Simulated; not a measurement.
# Ba: energies, forces and stress near the listed structure, part 2 of 2

How do energy, forces, pressure and gap of Ba change under moves of single atoms, further strains and shifts, swapped elements? Each case is one self-consistent run.

DFT PBE, scalar-relativistic, plane waves, PAW. The steps go on from the part before.

## 5. Substitution of an element, cell strained: Ba → Mg

File input.yaml:

```yaml
crystal:
  lattice:
    - [-3.201381289, 3.201381289, 3.0645565949]
    - [3.201381289, -3.201381289, 3.0645565949]
    - [3.201381289, 3.201381289, -3.0645565949]
  atoms:
    - { symbol: Mg, position: [0.7967467624, 0.7032532376, 0.5] }
    - { symbol: Mg, position: [0.2032532376, 0.2967467624, 0.5] }
    - { symbol: Mg, position: [0.2967467624, 0.7967467624, 0.0934935248] }
    - { symbol: Mg, position: [0.7032532376, 0.2032532376, 0.9065064752] }
basis:
  ecutwfc: 420
kpoints:
  mp_grid: { grid: [10, 10, 10] }
hamiltonian:
  xc: pbe
scf:
  occupations: { method: gaussian, width: 0.1 }
output:
  forces: true
  stress: true
  eigenvalues: true
  populations: true
```

On the command line:

```bash
$ dft run input.yaml --threads 1 --pin off --max-ram 1331MiB --backend cpu --events-out ev --progress --plain --runs-dir out
```

The log of the run:

```text
Warning: RAYON_NUM_THREADS=1 ignored (pool sized by the plan → 1); use --threads N
Engine: dft, x86_64-unknown-linux-gnu
Pseudopotentials: kind: paw
Pseudopotential: Mg, paw, valence charge 10, recommended cutoff 420 eV (normal), Mg.paw
Functional definition: PBE
  parameter kappa = 0.804
  parameter beta = 0.06672455060314922
  exchange = pbe_x(kappa = kappa, mu = beta*pi^2/3)
  correlation = pbe_c(beta = beta)
Crystal: 4 atoms, lattice volume = 125.633 Å³
Basis set: ecut = 420 eV, 2451 PW (Γ), exchange–correlation on 80×80×80 points (8 copies of the dense FFT grid, shifted against one another)
Bands: 24, of which v1, the nominal top of the filled ones, is band 20 counted from 1 (19 counted from 0)
Symmetry: 16 space group operations
Space group: I4/mcm (ITA 140), of the structure as read, at distance tolerance 5.0e-5 Å
k-points: 102 of 1000
Non-local potential: Mg, projectors of the file, l = 0: 3, l = 1: 2, l = 2: 1
PAW form: soft (Blöchl's): semilocal exchange-correlation on the pseudo side does not see the compensation charge
PAW one-centre angular grid: Mg, 110 points (default); XC on 64 Gauss nodes
Initial density: superposition of atomic densities (neutral atoms: chi_scale 0, normalization atom), corrected by the library's trained network
Initial wavefunctions: pseudopotential atomic-orbital guess
Functional: x = pbe(κ = 0.804, μ = 0.2195149727645171), c = pbe(β = 0.06672455060314922)
SCF iter   1: F=—  HF=-7693.969431 eV  |F-HF|=—  |Δ(HF+E_count)|=         —  Δρ=7.56e-4  dr2=1.25e-3  ethr=1.77e-3  ⟨swp⟩=5.9  Hψ=11555  notcnv=0
preconditioner: auto → Kerker (q_TF=auto, 2.255 Å⁻¹)  [metal: Δε(μ)=0.000 eV  Ē_g=3.980 eV  σ=0.100 eV  W_gap=0.00  n_scr=18 (ndim 8)  ℏωp=9.4 eV  f_vac=0.000  D(μ)=2.08/eV (n_scr^D=12)]
SCF iter   2: F=—  HF=-7693.969337 eV  |F-HF|=—  |Δ(HF+E_count)|=   9.41e-5  Δρ=5.29e-4  dr2=6.54e-4  ethr=3.12e-6  ⟨swp⟩=2.0  Hψ=3638  notcnv=0
SCF iter   3: F=—  HF=-7693.969269 eV  |F-HF|=—  |Δ(HF+E_count)|=   6.84e-5  Δρ=1.10e-4  dr2=3.29e-5  ethr=1.64e-6  ⟨swp⟩=2.0  Hψ=2805  notcnv=0
SCF iter   4: F=—  HF=-7693.969254 eV  |F-HF|=—  |Δ(HF+E_count)|=   1.44e-5  Δρ=3.45e-5  dr2=2.19e-6  ethr=8.23e-8  ⟨swp⟩=3.0  Hψ=4244  notcnv=0
SCF iter   5: F=—  HF=-7693.969255 eV  |F-HF|=—  |Δ(HF+E_count)|=   8.02e-7  Δρ=1.08e-5  dr2=2.50e-7  ethr=5.46e-9  ⟨swp⟩=2.0  Hψ=2859  notcnv=0
SCF iter   6: F=-7693.969255 eV  HF=-7693.969255 eV  |F-HF|=3.08e-9  |Δ(HF+E_count)|=   4.91e-8  Δρ=3.06e-6  dr2=1.91e-8  ethr=2.50e-10  ⟨swp⟩=5.5  Hψ=9917  notcnv=0
SCF 1 converged in 6 iterations: F = -7693.969255 eV  dr2 = 1.91e-8
SCF converged after 6 iterations
Free energy (F): -7693.969255 eV
Harris-Foulkes:  -7693.969255 eV  (|F-HF|=3.08e-9)
Internal energy: -7693.958859 eV  (E = F + TS)
E sigma→0 (E₀):  -7693.964057 eV
Entropy (-TS):   -0.010396 eV (-2.599 meV/atom)
Fermi energy:    3.335998 eV
--- Per-component energies (eV) ---
  E_band       = -1530.410480
  E_kinetic    = 293.399618
  E_local      = -7024.796176  (includes V_loc(G=0)·N_el)
  E_nonlocal   = 384.068577
  E_hartree    = 2537.982651
  E_xc         = -109.439704
  E_vxc        = -141.025102  (∫ρ·V_xc dr)
  E_paw        = -1172.380475  (= ΣΔE_a)
  E_vpaw       = -118.018244  (= ΣTr[D̂ρ^β])
  E_aug_tail   = -0.000012  (compensation charges beyond the density's cutoff)
  E_ewald      = -2602.793338
  E_smearing   = -0.010396  (= −TS)
  E_closure    = -0.000000  (closes the sum)
  Σ components = -7693.969255   (vs F -7693.969255, Δ=0.00e0)
--- Forces (eV/Å), atoms counted from 1 ---
  atom   1  Mg    -0.25643138     0.25643138     0.00000000
  atom   2  Mg     0.25643138    -0.25643138     0.00000000
  atom   3  Mg     0.25643138     0.25643138     0.00000000
  atom   4  Mg    -0.25643138    -0.25643138     0.00000000
  max |Σ_I F_I| component: 5.55e-17 eV/Å
--- Stress (GPa, compression-positive) ---
       -3.613391       0.000000       0.000000
        0.000000      -3.613391      -0.000000
       -0.000000       0.000000      -3.543276
  P = ⅓ Tr σ = -3.5900 GPa (-35.900 kbar)
--- Band table (eV; the first three rows and the last of 102) ---
  k-point 0: bands = ["-73.0294", "-73.0280", "-73.0277", "-73.0277", "-39.7955", "-39.7936", "-39.7936", "-39.7927", "-39.7927", "-39.7833", "-39.7822", "-39.7790", "-39.7778", "-39.7730", "-39.7730", "-39.7700", "-2.3362", "4.2115", "4.4113", "4.4113", "4.6703", "4.6703", "5.0568", "5.0770"]
  k-point 1: bands = ["-73.0294", "-73.0280", "-73.0277", "-73.0277", "-39.7952", "-39.7936", "-39.7936", "-39.7926", "-39.7925", "-39.7836", "-39.7818", "-39.7790", "-39.7779", "-39.7733", "-39.7731", "-39.7702", "-2.2632", "3.3638", "4.1105", "4.2927", "4.3963", "4.4884", "4.7392", "5.2188"]
  k-point 2: bands = ["-73.0293", "-73.0281", "-73.0277", "-73.0277", "-39.7944", "-39.7936", "-39.7936", "-39.7923", "-39.7920", "-39.7845", "-39.7808", "-39.7789", "-39.7779", "-39.7741", "-39.7735", "-39.7708", "-2.0445", "2.2338", "3.6775", "3.9057", "3.9906", "4.1579", "4.8503", "5.4338"]
  k-point 101: bands = ["-73.0287", "-73.0287", "-73.0284", "-73.0271", "-39.7973", "-39.7952", "-39.7921", "-39.7913", "-39.7913", "-39.7843", "-39.7828", "-39.7783", "-39.7783", "-39.7729", "-39.7729", "-39.7697", "0.9699", "0.9699", "1.3530", "1.3813", "1.8308", "1.8791", "7.4186", "7.7905"]
--- Löwdin populations: 4 sites ---
  site symbol       q [e]
     0     Mg      9.5286
     1     Mg      9.5286
     2     Mg      9.5286
     3     Mg      9.5286
  spilling = 0.047136 (of n_electrons = 40.000000)
```

Wall time 7 s (1 thread of an x86-64 CPU, shared host); peak memory 0.59 GiB.

Site by site:

```tsv
atom	Löwdin electrons
Mg1	9.53
Mg2	9.53
Mg3	9.53
Mg4	9.53
```

The Löwdin counts miss 1.89 of the 40 electrons, which the atomic orbitals do not span, so they are no charges.

## 6. Changed: scf.algorithm direct_min

Changes to input.yaml since step 5:

```diff
@@ -18,6 +18,6 @@
   occupations: { method: gaussian, width: 0.1 }
+  algorithm: direct_min
 output:
   forces: true
+  eigenvalues: true
   stress: true
-  eigenvalues: true
-  populations: true
```

On the command line:

```bash
$ dft run input.yaml --threads 1 --pin off --max-ram 1331MiB --backend cpu --events-out ev --progress --plain --runs-dir out
```

The log of the run:

```text
Warning: RAYON_NUM_THREADS=1 ignored (pool sized by the plan → 1); use --threads N
[... 8 set-up lines as earlier in the session ...]
Crystal: 4 atoms, lattice volume = 125.633 Å³
Basis set: ecut = 420 eV, 2451 PW (Γ), exchange–correlation on 80×80×80 points (8 copies of the dense FFT grid, shifted against one another)
Bands: 24, of which v1, the nominal top of the filled ones, is band 20 counted from 1 (19 counted from 0)
[... 2 set-up lines as earlier in the session ...]
k-points: 102 of 1000
[... 6 set-up lines as earlier in the session ...]
SCF iter   1: F=—  HF=-7693.969098 eV  |F-HF|=—  |Δ(HF+E_count)|=         —  Δρ=7.58e-4  dr2=1.26e-3  ethr=1.77e-3  ⟨swp⟩=12.5  Hψ=12133  notcnv=1
preconditioner: auto → Kerker (q_TF=auto, 2.255 Å⁻¹)  [metal: Δε(μ)=0.000 eV  Ē_g=3.981 eV  σ=0.100 eV  W_gap=0.00  n_scr=18 (ndim 8)  ℏωp=9.4 eV  f_vac=0.000  D(μ)=2.08/eV (n_scr^D=12)]
iter 2 solved again at ethr=7.35e-8 eV; its pass at ethr=3.15e-6 eV (dr2=2.94e-5 eV) is discarded
SCF iter   2: F=—  HF=-7693.969271 eV  |F-HF|=—  |Δ(HF+E_count)|=   1.73e-4  Δρ=1.54e-4  dr2=3.12e-5  ethr=7.35e-8  ⟨swp⟩=3.3  Hψ=11990  notcnv=0  defer=1
SCF iter   3: F=—  HF=-7693.969256 eV  |F-HF|=—  |Δ(HF+E_count)|=   1.49e-5  Δρ=3.66e-5  dr2=6.93e-7  ethr=7.35e-8  ⟨swp⟩=3.1  Hψ=6120  notcnv=0
SCF iter   4: F=-7693.969255 eV  HF=-7693.969255 eV  |F-HF|=3.76e-9  |Δ(HF+E_count)|=   7.68e-7  Δρ=2.44e-6  dr2=3.19e-9  ethr=1.73e-9  ⟨swp⟩=3.0  Hψ=5002  notcnv=0
SCF 1 converged in 4 iterations: F = -7693.969255 eV  dr2 = 3.19e-9
  Residual-converged pass: ⟨swp⟩=4.0  Hψ=8041  notcnv=0  max |occ|·‖R‖ = 6.4e-6 eV (tolerance 6.7e-6 eV)  dr2=3.41e-9  dr2_onsite=1.24e-9  max |Δocc| = 1.1e-8
SCF converged after 4 iterations
Stability not checked: this state was not tested for a lower state beside it, because a direct minimisation reached the state, and no test of it is asked (direct_minimisation; see scf.lower_state_search)
Free energy (F): -7693.969255 eV
Harris-Foulkes:  -7693.969255 eV  (|F-HF|=3.76e-9)
Internal energy: -7693.958859 eV  (E = F + TS)
E sigma→0 (E₀):  -7693.964057 eV
Entropy (-TS):   -0.010396 eV (-2.599 meV/atom)
Fermi energy:    3.336003 eV
--- Per-component energies (eV) ---
  E_band       = -1530.408819
  E_kinetic    = 293.399028
  E_local      = -7024.798012  (includes V_loc(G=0)·N_el)
  E_nonlocal   = 384.069136
  E_hartree    = 2537.983932
  E_xc         = -109.439548
  E_vxc        = -141.024901  (∫ρ·V_xc dr)
  E_paw        = -1172.380046  (= ΣΔE_a)
  E_vpaw       = -118.018267  (= ΣTr[D̂ρ^β])
  E_aug_tail   = -0.000012  (compensation charges beyond the density's cutoff)
  E_ewald      = -2602.793338
  E_smearing   = -0.010396  (= −TS)
  E_closure    = -0.000000  (closes the sum)
  Σ components = -7693.969255   (vs F -7693.969255, Δ=0.00e0)
--- Forces (eV/Å), atoms counted from 1 ---
  atom   1  Mg    -0.25642762     0.25642762    -0.00000000
  atom   2  Mg     0.25642762    -0.25642762    -0.00000000
  atom   3  Mg     0.25642762     0.25642762     0.00000000
  atom   4  Mg    -0.25642762    -0.25642762     0.00000000
  max |Σ_I F_I| component: 5.55e-17 eV/Å
--- Stress (GPa, compression-positive) ---
       -3.613388       0.000000       0.000000
        0.000000      -3.613388       0.000000
        0.000000       0.000000      -3.543246
  P = ⅓ Tr σ = -3.5900 GPa (-35.900 kbar)
--- Band table (eV; the first three rows and the last of 102) ---
  k-point 0: bands = ["-73.0294", "-73.0280", "-73.0276", "-73.0276", "-39.7954", "-39.7935", "-39.7935", "-39.7927", "-39.7927", "-39.7832", "-39.7822", "-39.7790", "-39.7778", "-39.7730", "-39.7730", "-39.7699", "-2.3362", "4.2115", "4.4113", "4.4113", "4.6703", "4.6703", "5.0568", "5.0769"]
  k-point 1: bands = ["-73.0293", "-73.0280", "-73.0276", "-73.0276", "-39.7951", "-39.7935", "-39.7935", "-39.7926", "-39.7925", "-39.7836", "-39.7818", "-39.7789", "-39.7778", "-39.7732", "-39.7731", "-39.7701", "-2.2632", "3.3638", "4.1105", "4.2927", "4.3963", "4.4884", "4.7392", "5.2188"]
  k-point 2: bands = ["-73.0292", "-73.0281", "-73.0277", "-73.0276", "-39.7944", "-39.7935", "-39.7935", "-39.7923", "-39.7920", "-39.7845", "-39.7807", "-39.7789", "-39.7779", "-39.7740", "-39.7734", "-39.7708", "-2.0445", "2.2338", "3.6775", "3.9057", "3.9906", "4.1579", "4.8503", "5.4338"]
  k-point 101: bands = ["-73.0286", "-73.0286", "-73.0283", "-73.0270", "-39.7972", "-39.7952", "-39.7921", "-39.7912", "-39.7912", "-39.7843", "-39.7828", "-39.7783", "-39.7783", "-39.7728", "-39.7728", "-39.7697", "0.9699", "0.9699", "1.3531", "1.3813", "1.8308", "1.8791", "7.4186", "7.7905"]
```

Wall time 17 s (1 thread of an x86-64 CPU, shared host); peak memory 0.88 GiB.

```tsv
run	ending	energy change	pressure (GPa)	gap (eV)	force (eV/Å)	cycles	time
step 5	converged	0	-3.6	0.00	0.36	6	7 s
variant	converged	0.0 meV/atom	-3.6	0.00	0.36	4	17 s
```

Same state: the changed solver leaves the energy within 0.5 meV/atom. Cost: 4 SCF cycles against 6, 17 s against 7 s.

## 7. A distortion of lower symmetry

The change: strain xx, yy, zz, yz, xz, xy = +2.7, +4.9, +6.3, -1.4, +2.0, +1.5 %; atoms moved by 0.25 Å root mean square, at most 0.28 Å.

File input.yaml:

```yaml
crystal:
  lattice:
    - [-4.1067189486, 4.2207940489, 3.9369109668]
    - [4.2601897744, -4.3283003624, 4.2179148335]
    - [4.2278455786, 4.4494269924, -4.0526670436]
  atoms:
    - { symbol: Ba, position: [0.7870499973, 0.662471834, 0.5071093235] }
    - { symbol: Ba, position: [0.2051443466, 0.3157677091, 0.4877565685] }
    - { symbol: Ba, position: [0.280711557, 0.8264440899, 0.1281655032] }
    - { symbol: Ba, position: [0.7270954023, 0.1953176702, 0.8769686047] }
basis:
  ecutwfc: 420
kpoints:
  mp_grid: { grid: [6, 6, 6] }
hamiltonian:
  xc: pbe
scf:
  occupations: { method: gaussian, width: 0.1 }
output:
  forces: true
  stress: true
  eigenvalues: true
  populations: true
```

On the command line:

```bash
$ dft run input.yaml --threads 1 --pin off --max-ram 1331MiB --backend cpu --events-out ev --progress --plain --runs-dir out
```

The log of the run:

```text
Warning: RAYON_NUM_THREADS=1 ignored (pool sized by the plan → 1); use --threads N
[... 8 set-up lines as earlier in the session ...]
Crystal: 4 atoms, lattice volume = 299.845 Å³
Basis set: ecut = 420 eV, 5855 PW (Γ), exchange–correlation on 96×100×100 points (8 copies of the dense FFT grid, shifted against one another)
Bands: 24, of which v1, the nominal top of the filled ones, is band 20 counted from 1 (19 counted from 0)
Symmetry: 1 space group operations
Space group: P1 (ITA 1), of the structure as read, at distance tolerance 6.7e-5 Å
k-points: 112 of 216 (time reversal used)
[... 6 set-up lines as earlier in the session ...]
SCF iter   1: F=—  HF=-23797.186378 eV  |F-HF|=—  |Δ(HF+E_count)|=         —  Δρ=1.78e-3  dr2=3.17e-2  ethr=1.77e-3  ⟨swp⟩=8.8  Hψ=15294  notcnv=0
preconditioner: auto → Kerker (q_TF=auto, 1.950 Å⁻¹)  [metal: Δε(μ)=0.010 eV  Ē_g=1.176 eV  σ=0.100 eV  W_gap=0.06  n_scr=42 (ndim 8)  ℏωp=6.1 eV  f_vac=0.000  D(μ)=4.65/eV (n_scr^D=18)]
SCF iter   2: F=—  HF=-23797.184666 eV  |F-HF|=—  |Δ(HF+E_count)|=   1.71e-3  Δρ=1.21e-3  dr2=1.57e-2  ethr=7.94e-5  ⟨swp⟩=2.6  Hψ=5342  notcnv=0
SCF iter   3: F=—  HF=-23797.183329 eV  |F-HF|=—  |Δ(HF+E_count)|=   1.34e-3  Δρ=3.49e-4  dr2=1.14e-3  ethr=3.93e-5  ⟨swp⟩=2.0  Hψ=3073  notcnv=0
SCF iter   4: F=—  HF=-23797.183229 eV  |F-HF|=—  |Δ(HF+E_count)|=   9.97e-5  Δρ=1.57e-4  dr2=1.49e-4  ethr=2.86e-6  ⟨swp⟩=2.1  Hψ=3210  notcnv=0
SCF iter   5: F=—  HF=-23797.183236 eV  |F-HF|=—  |Δ(HF+E_count)|=   6.19e-6  Δρ=3.67e-5  dr2=5.16e-6  ethr=3.74e-7  ⟨swp⟩=2.3  Hψ=4696  notcnv=0
SCF iter   6: F=—  HF=-23797.183184 eV  |F-HF|=—  |Δ(HF+E_count)|=   5.19e-5  Δρ=1.02e-5  dr2=6.34e-7  ethr=1.29e-8  ⟨swp⟩=3.0  Hψ=5058  notcnv=0
SCF iter   7: F=-23797.183184 eV  HF=-23797.183184 eV  |F-HF|=8.08e-10  |Δ(HF+E_count)|=   1.41e-7  Δρ=2.14e-6  dr2=3.04e-8  ethr=2.50e-10  ⟨swp⟩=10.7  Hψ=15498  notcnv=0
SCF 1 converged in 7 iterations: F = -23797.183184 eV  dr2 = 3.04e-8
SCF converged after 7 iterations
Free energy (F): -23797.183184 eV
Harris-Foulkes:  -23797.183184 eV  (|F-HF|=8.08e-10)
Internal energy: -23797.159211 eV  (E = F + TS)
E sigma→0 (E₀):  -23797.171197 eV
Entropy (-TS):   -0.023973 eV (-5.993 meV/atom)
Fermi energy:    4.593357 eV
--- Per-component energies (eV) ---
  E_band       = -401.678984
  E_kinetic    = 662.076369
  E_local      = -1743.747987  (includes V_loc(G=0)·N_el)
  E_nonlocal   = 227.864693
  E_hartree    = 563.126251
  E_xc         = -663.801857
  E_vxc        = -531.262938  (∫ρ·V_xc dr)
  E_paw        = -20903.077918  (= ΣΔE_a)
  E_vpaw       = -142.862734  (= ΣTr[D̂ρ^β])
  E_aug_tail   = -0.000007  (compensation charges beyond the density's cutoff)
  E_ewald      = -1939.598754
  E_smearing   = -0.023973  (= −TS)
  E_closure    = -0.000000  (closes the sum)
  Σ components = -23797.183184   (vs F -23797.183184, Δ=0.00e0)
--- Forces (eV/Å), atoms counted from 1 ---
  atom   1  Ba    -0.34560543     0.04057594     0.41598694
  atom   2  Ba     0.53600346    -0.11447828    -0.42319101
  atom   3  Ba    -0.18098028     0.33697385     0.22943903
  atom   4  Ba    -0.00941797    -0.26307419    -0.22223342
  max |Σ_I F_I| component: 2.68e-6 eV/Å
--- Stress (GPa, compression-positive) ---
       -0.315663      -0.099898       0.062561
       -0.099898      -1.243879       0.158996
        0.062561       0.158996      -0.950604
  P = ⅓ Tr σ = -0.8367 GPa (-8.367 kbar)
--- Band table (eV; the first three rows and the last of 112) ---
  k-point 0: bands = ["-24.6792", "-24.6446", "-24.6338", "-24.6068", "-10.0492", "-9.9887", "-9.9572", "-9.9152", "-9.8995", "-9.8861", "-9.7089", "-9.6914", "-9.6820", "-9.6537", "-9.6298", "-9.5851", "2.0303", "4.1919", "4.2348", "4.3737", "4.7835", "5.0641", "5.3042", "5.3799"]
  k-point 1: bands = ["-24.6766", "-24.6458", "-24.6355", "-24.6065", "-10.0405", "-9.9847", "-9.9567", "-9.9150", "-9.8933", "-9.8614", "-9.7144", "-9.7061", "-9.6936", "-9.6608", "-9.6374", "-9.5872", "2.1891", "4.2708", "4.2854", "4.3110", "4.7593", "5.0041", "5.2390", "5.3615"]
  k-point 2: bands = ["-24.6701", "-24.6499", "-24.6385", "-24.6059", "-10.0253", "-9.9724", "-9.9441", "-9.9050", "-9.8748", "-9.8230", "-9.7621", "-9.7322", "-9.7084", "-9.6696", "-9.6527", "-9.5899", "2.6312", "3.9869", "4.4391", "4.4841", "4.5483", "4.8956", "5.2030", "5.3244"]
  k-point 111: bands = ["-24.6642", "-24.6541", "-24.6408", "-24.6054", "-10.0497", "-10.0253", "-9.9609", "-9.9405", "-9.9065", "-9.8370", "-9.7054", "-9.6882", "-9.6710", "-9.6517", "-9.6254", "-9.5895", "3.6836", "3.6872", "3.8860", "4.6408", "4.7997", "4.9586", "5.0371", "5.1306"]
--- Löwdin populations: 4 sites ---
  site symbol       q [e]
     0     Ba      9.3304
     1     Ba      9.3209
     2     Ba      9.3405
     3     Ba      9.3465
  spilling = 0.066543 (of n_electrons = 40.000000)
```

Run time: 42 s. Hardware: 1 thread of an x86-64 CPU, shared host; peak memory 0.95 GiB.

By site:

```tsv
atom	Löwdin electrons
Ba1	9.33
Ba2	9.32
Ba3	9.34
Ba4	9.35
```

The Löwdin counts miss 2.66 of the 40 electrons, which the atomic orbitals do not span, so they are no charges.

## 8. A single atom displaced

Against the listed cell: atom 4 (Ba) moved by 0.09 Å.

File input.yaml:

```yaml
crystal:
  lattice:
    - [-4.1311947479, 4.1311947479, 3.8367706453]
    - [4.1311947479, -4.1311947479, 3.8367706453]
    - [4.1311947479, 4.1311947479, -3.8367706453]
  atoms:
    - { symbol: Ba, position: [0.81814211, 0.68185789, 0.5] }
    - { symbol: Ba, position: [0.18185789, 0.31814211, 0.5] }
    - { symbol: Ba, position: [0.31814211, 0.81814211, 0.13628422] }
    - { symbol: Ba, position: [0.6830919949, 0.1722972969, 0.8528533049] }
basis:
  ecutwfc: 420
kpoints:
  mp_grid: { grid: [8, 8, 8] }
hamiltonian:
  xc: pbe
scf:
  occupations: { method: gaussian, width: 0.1 }
output:
  forces: true
  stress: true
  eigenvalues: true
```

On the command line:

```bash
$ dft run input.yaml --threads 1 --pin off --max-ram 1331MiB --backend cpu --events-out ev --progress --plain --runs-dir out
```

The log of the run:

```text
Warning: RAYON_NUM_THREADS=1 ignored (pool sized by the plan → 1); use --threads N
[... 8 set-up lines as earlier in the session ...]
Crystal: 4 atoms, lattice volume = 261.925 Å³
Basis set: ecut = 420 eV, 5137 PW (Γ), exchange–correlation on 96×96×96 points (8 copies of the dense FFT grid, shifted against one another)
Bands: 24, of which v1, the nominal top of the filled ones, is band 20 counted from 1 (19 counted from 0)
[... 1 set-up line as earlier in the session ...]
Space group: P1 (ITA 1), of the structure as read, at distance tolerance 6.4e-5 Å
k-points: 260 of 512 (time reversal used)
[... 6 set-up lines as earlier in the session ...]
SCF iter   1: F=—  HF=-23797.614713 eV  |F-HF|=—  |Δ(HF+E_count)|=         —  Δρ=2.05e-3  dr2=4.88e-2  ethr=1.77e-3  ⟨swp⟩=7.7  Hψ=33201  notcnv=0
preconditioner: auto → Kerker (q_TF=auto, 1.995 Å⁻¹)  [metal: Δε(μ)=0.001 eV  Ē_g=1.255 eV  σ=0.100 eV  W_gap=0.01  n_scr=42 (ndim 8)  ℏωp=6.5 eV  f_vac=0.000  D(μ)=3.50/eV (n_scr^D=16)]
SCF iter   2: F=—  HF=-23797.610207 eV  |F-HF|=—  |Δ(HF+E_count)|=   4.51e-3  Δρ=1.45e-3  dr2=2.53e-2  ethr=1.22e-4  ⟨swp⟩=1.5  Hψ=8867  notcnv=0
SCF iter   3: F=—  HF=-23797.606096 eV  |F-HF|=—  |Δ(HF+E_count)|=   4.11e-3  Δρ=4.11e-4  dr2=1.51e-3  ethr=6.34e-5  ⟨swp⟩=2.0  Hψ=7209  notcnv=0
SCF iter   4: F=—  HF=-23797.605925 eV  |F-HF|=—  |Δ(HF+E_count)|=   1.71e-4  Δρ=1.72e-4  dr2=1.26e-4  ethr=3.78e-6  ⟨swp⟩=2.0  Hψ=7321  notcnv=0
SCF iter   5: F=—  HF=-23797.605935 eV  |F-HF|=—  |Δ(HF+E_count)|=   1.02e-5  Δρ=3.82e-5  dr2=3.56e-6  ethr=3.14e-7  ⟨swp⟩=2.1  Hψ=10608  notcnv=0
SCF iter   6: F=—  HF=-23797.605865 eV  |F-HF|=—  |Δ(HF+E_count)|=   6.95e-5  Δρ=1.08e-5  dr2=4.47e-7  ethr=8.90e-9  ⟨swp⟩=3.1  Hψ=12616  notcnv=0
```

Wall time 61 s (1 thread of an x86-64 CPU, shared host).

It was stopped at the time limit.

## 9. Summary of results

What follows sums up all 2 parts.

```
step                                                case  energy (meV/atom)  pressure (GPa)  largest force (eV/Å)  gap on the mesh (eV)
   2                a distortion that keeps the symmetry               +0.0            -0.3                  0.03                  0.00
   3                          a change within a subgroup              +47.0             0.8                  0.22                  0.00
   5  substitution of an element, cell strained: Ba → Mg                n/a            -3.6                  0.36                  0.00
   7                      a distortion of lower symmetry            +105.0*            -0.8                  0.69                  0.00
   8                             a single atom displaced            timeout
```

Energies are counted from step 2, with the smearing taken to zero; a star marks another k mesh, which can shift energies by itself, so starred rows don't rank against the others. Other atoms or functionals have another zero of energy (n/a). A gap of 0.00 means none on the mesh at this level.

In words: Among the distorted cells of the listed formula and level the largest force, 0.69 eV/Å, acts on Ba2 in step 7. The distorted cells of the listed formula and level show no gap on the mesh.
